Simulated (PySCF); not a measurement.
**CH5ClGe (SMILES [CH3][GeH2][Cl]) at TPSSh/def2-TZVP**

What is the vertical ionisation energy of CH5ClGe at TPSSh/def2-TZVP? The job is set up through a Python script.

The calculation is run with PySCF 2.14.0.

## Step 1: The structure to begin with

CH5ClGe has 8 atoms, charge 0, and is taken as a singlet. SMILES: `[CH3][GeH2][Cl]`. The shape is that of a PBE0-D4/def2-TZVP optimisation.

Bond lengths: C1–Ge2 1.940 Å, Ge2–Cl3 2.165 Å, C1–H4 1.090 Å, C1–H5 1.090 Å, C1–H6 1.092 Å, Ge2–H7 1.536 Å, Ge2–H8 1.536 Å. Some angles: C1–Ge2–Cl3 107.5°, C1–Ge2–H7 112.8°, C1–Ge2–H8 112.8°, Cl3–Ge2–H7 106.2°, Cl3–Ge2–H8 106.2°, Ge2–C1–H4 109.8°, Ge2–C1–H5 109.8°, Ge2–C1–H6 109.9°, H7–Ge2–H8 110.9°, H4–C1–H5 109.1°.

## Step 2: A single-point energy at TPSSh/def2-TZVP

Contents of calc.py:

```python
from pyscf import gto, dft

mol = gto.Mole()
mol.atom = '''
C   -0.555000   0.817400  -0.373800
Ge   0.403000  -0.782100   0.161800
Cl   1.611700  -0.270600   1.883000
H    0.153800   1.604500  -0.630700
H   -1.187600   1.161200   0.444500
H   -1.180600   0.603500  -1.242400
H    1.379600  -1.278900  -0.914600
H   -0.532600  -1.912100   0.616400
'''
mol.basis = 'def2-tzvp'
mol.max_memory = 1860
mol.spin = 0
mol.verbose = 3
mol.build()

ks = dft.RKS(mol, xc='tpssh')
ks.grids.level = 2
ks.conv_tol = 1e-10
ks.kernel()
if not ks.converged:
    ks = ks.newton().run(ks.mo_coeff, ks.mo_occ)

e_final = ks.e_tot
print(f'total energy: {e_final:.8f} hartree')
```

The run is started by

```sh
OMP_NUM_THREADS=1 python calc.py
```

The program printed:

```text
converged SCF energy = -2578.38144917713
total energy: -2578.38144918 hartree
```

Run time: 29 s. Hardware: 1 thread of Arm Neoverse V1, shared host; peak memory 0.96 GiB.

## Step 3: The doublet cation, same level

Contents of job.py:

```python
from pyscf import gto, dft

system = gto.M(
    atom=[
    ('C', (-0.555000, 0.817400, -0.373800)),
    ('Ge', (0.403000, -0.782100, 0.161800)),
    ('Cl', (1.611700, -0.270600, 1.883000)),
    ('H', (0.153800, 1.604500, -0.630700)),
    ('H', (-1.187600, 1.161200, 0.444500)),
    ('H', (-1.180600, 0.603500, -1.242400)),
    ('H', (1.379600, -1.278900, -0.914600)),
    ('H', (-0.532600, -1.912100, 0.616400)),
],
    charge=1,
    spin=1,
    basis='def2-tzvp',
    max_memory=1860,
    verbose=4,
)

ks = dft.UKS(system)
ks.xc = 'tpssh'
ks.grids.level = 2
ks.conv_tol = 1e-10
ks.kernel()
if not ks.converged:
    ks = ks.newton().run(ks.mo_coeff, ks.mo_occ)

etot = ks.e_tot
print('E = %.10f Eh' % etot)
```

The run is started by

```sh
OMP_NUM_THREADS=1 python job.py
```

The program printed:

```text
PySCF version 2.14.0

[INPUT] num. atoms = 8
[INPUT] num. electrons = 59
[INPUT] charge = 1
[INPUT] spin (= nelec alpha-beta = 2S) = 1
[INPUT] symmetry False subgroup None
[INPUT] Mole.unit = angstrom
[INPUT] Symbol           X                Y                Z      unit          X                Y                Z       unit  Magmom
[INPUT]  1 C     -0.555000000000   0.817400000000  -0.373800000000 AA   -1.048797999134   1.544662134219  -0.706379625362 Bohr   0.0
[INPUT]  2 Ge     0.403000000000  -0.782100000000   0.161800000000 AA    0.761559628200  -1.477954802022   0.305757686955 Bohr   0.0
[INPUT]  3 Cl     1.611700000000  -0.270600000000   1.883000000000 AA    3.045671594962  -0.511359889307   3.558354292556 Bohr   0.0
[INPUT]  4 H      0.153800000000   1.604500000000  -0.630700000000 AA    0.290639877958   3.032065566865  -1.191850266763 Bohr   0.0
[INPUT]  5 H     -1.187600000000   1.161200000000   0.444500000000 AA   -2.244238745533   2.194349975845   0.839983262369 Bohr   0.0
[INPUT]  6 H     -1.180600000000   0.603500000000  -1.242400000000 AA   -2.231010662662   1.140449716175  -2.347795737160 Bohr   0.0
[INPUT]  7 H      1.379600000000  -1.278900000000  -0.914600000000 AA    2.607066161450  -2.416770740706  -1.728343513527 Bohr   0.0
[INPUT]  8 H     -0.532600000000  -1.912100000000   0.616400000000 AA   -1.006468133943  -3.613345322781   1.164827183182 Bohr   0.0

nuclear repulsion = 270.121469735037
number of shells = 60
number of NR pGTOs = 249
number of NR cGTOs = 146
basis = def2-tzvp
ecp = {}

******** <class 'pyscf.dft.uks.UKS'> ********
method = UKS
initial guess = minao
damping factor = 0
level_shift factor = 0
DIIS = <class 'pyscf.scf.diis.CDIIS'>
diis_start_cycle = 1
diis_space = 8
diis_damp = 0
SCF conv_tol = 1e-10
SCF conv_tol_grad = None
SCF max_cycles = 50
direct_scf = True
direct_scf_tol = 1e-13
number electrons alpha = 30  beta = 29
XC library pyscf.dft.libxc version 7.0.0
    S. Lehtola, C. Steigemann, M. J.T. Oliveira, and M. A.L. Marques.,  SoftwareX 7, 1–5 (2018)
XC functionals = tpssh
radial grids:
    Treutler-Ahlrichs [JCP 102, 346 (1995); DOI:10.1063/1.469408] (M4) radial grids

becke partition: Becke, JCP 88, 2547 (1988); DOI:10.1063/1.454033
pruning grids: <function nwchem_prune>
grids dens level: 2
symmetrized grids: False
atomic radii adjust function: <function treutler_atomic_radii_adjust>
small_rho_cutoff = 0
Set gradient conv threshold to 1e-05
tot grids = 62856
init E= -2577.72791024283
[... the frontier-level lines of each cycle are left out ...]

cycle= 1 E= -2577.86177772809  delta_E= -0.134  |g|= 0.672  |ddm|= 1.49
cycle= 2 E= -2577.64440763624  delta_E= 0.217  |g|= 1.03  |ddm|= 1.15
cycle= 3 E= -2577.9708495331  delta_E= -0.326  |g|= 0.143  |ddm|= 0.955



cycle= 4 E= -2577.97606262727  delta_E= -0.00521  |g|= 0.129  |ddm|= 0.341
cycle= 5 E= -2577.9786053617  delta_E= -0.00254  |g|= 0.128  |ddm|= 0.306
cycle= 6 E= -2577.98800921823  delta_E= -0.0094  |g|= 0.0358  |ddm|= 0.232
cycle= 7 E= -2577.98977905481  delta_E= -0.00177  |g|= 0.0259  |ddm|= 0.13
cycle= 8 E= -2577.99038846444  delta_E= -0.000609  |g|= 0.0265  |ddm|= 0.0598
cycle= 9 E= -2577.99125896655  delta_E= -0.000871  |g|= 0.0277  |ddm|= 0.0881
cycle= 10 E= -2577.99203166145  delta_E= -0.000773  |g|= 0.0254  |ddm|= 0.0695
cycle= 11 E= -2577.99263218419  delta_E= -0.000601  |g|= 0.0236  |ddm|= 0.0578
cycle= 12 E= -2577.99304623715  delta_E= -0.000414  |g|= 0.0225  |ddm|= 0.0475
cycle= 13 E= -2577.99426513216  delta_E= -0.00122  |g|= 0.0137  |ddm|= 0.135
cycle= 14 E= -2577.9946037572  delta_E= -0.000339  |g|= 0.0196  |ddm|= 0.0961
cycle= 15 E= -2577.99520650165  delta_E= -0.000603  |g|= 0.00906  |ddm|= 0.109
cycle= 16 E= -2577.99532095472  delta_E= -0.000114  |g|= 0.00304  |ddm|= 0.0308
cycle= 17 E= -2577.99536019536  delta_E= -3.92e-05  |g|= 0.00184  |ddm|= 0.0263
cycle= 18 E= -2577.99537608673  delta_E= -1.59e-05  |g|= 0.000972  |ddm|= 0.0158
cycle= 19 E= -2577.99538704341  delta_E= -1.1e-05  |g|= 0.000632  |ddm|= 0.0219
cycle= 20 E= -2577.99538691961  delta_E= 1.24e-07  |g|= 0.00149  |ddm|= 0.00841
cycle= 21 E= -2577.995388258  delta_E= -1.34e-06  |g|= 0.000511  |ddm|= 0.00866
cycle= 22 E= -2577.99538873991  delta_E= -4.82e-07  |g|= 0.000121  |ddm|= 0.00609
cycle= 23 E= -2577.99538875195  delta_E= -1.2e-08  |g|= 6.06e-05  |ddm|= 0.00178
cycle= 24 E= -2577.99538875975  delta_E= -7.8e-09  |g|= 2.65e-05  |ddm|= 0.000455
cycle= 25 E= -2577.9953887615  delta_E= -1.75e-09  |g|= 7.71e-06  |ddm|= 0.00027
cycle= 26 E= -2577.99538876162  delta_E= -1.23e-10  |g|= 4.28e-06  |ddm|= 7.79e-05
cycle= 27 E= -2577.99538876164  delta_E= -2.32e-11  |g|= 1.81e-06  |ddm|= 3.2e-05
Extra cycle  E= -2577.99538876162  delta_E= 2.09e-11  |g|= 3.9e-06  |ddm|= 5.53e-06
converged SCF energy = -2577.99538876162  <S^2> = 0.75574794  2S+1 = 2.0057397
E = -2577.9953887616 Eh
```

Wall time 1.9 min (1 thread of Arm Neoverse V1, shared host); peak memory 0.98 GiB.

## Step 4: Summary of results

At TPSSh/def2-TZVP:

```
                                          quantity           value
                     singlet CH5ClGe: total energy  -2578.38145 Eh
                    singlet CH5ClGe: dipole moment          2.44 D
                      singlet CH5ClGe: HOMO energy        -7.79 eV
                      singlet CH5ClGe: LUMO energy        -0.23 eV
                    singlet CH5ClGe: HOMO–LUMO gap         7.56 eV
                      doublet cation: total energy  -2577.99539 Eh
doublet cation: HOMO energy (highest over α and β)       -14.19 eV
 doublet cation: LUMO energy (lowest over α and β)       -13.16 eV
                              doublet cation: ⟨S²⟩           0.756
vertical ionisation energy (to the doublet cation)       10.505 eV
```

What this shows: Removing an electron at fixed nuclei costs 10.51 eV (1014 kJ/mol). −ε(HOMO) before ionisation, 7.79 eV, is 2.71 eV below this ionisation energy. Mulliken charges (doublet cation) run from -0.38 on C1 to +0.35 on Ge2.
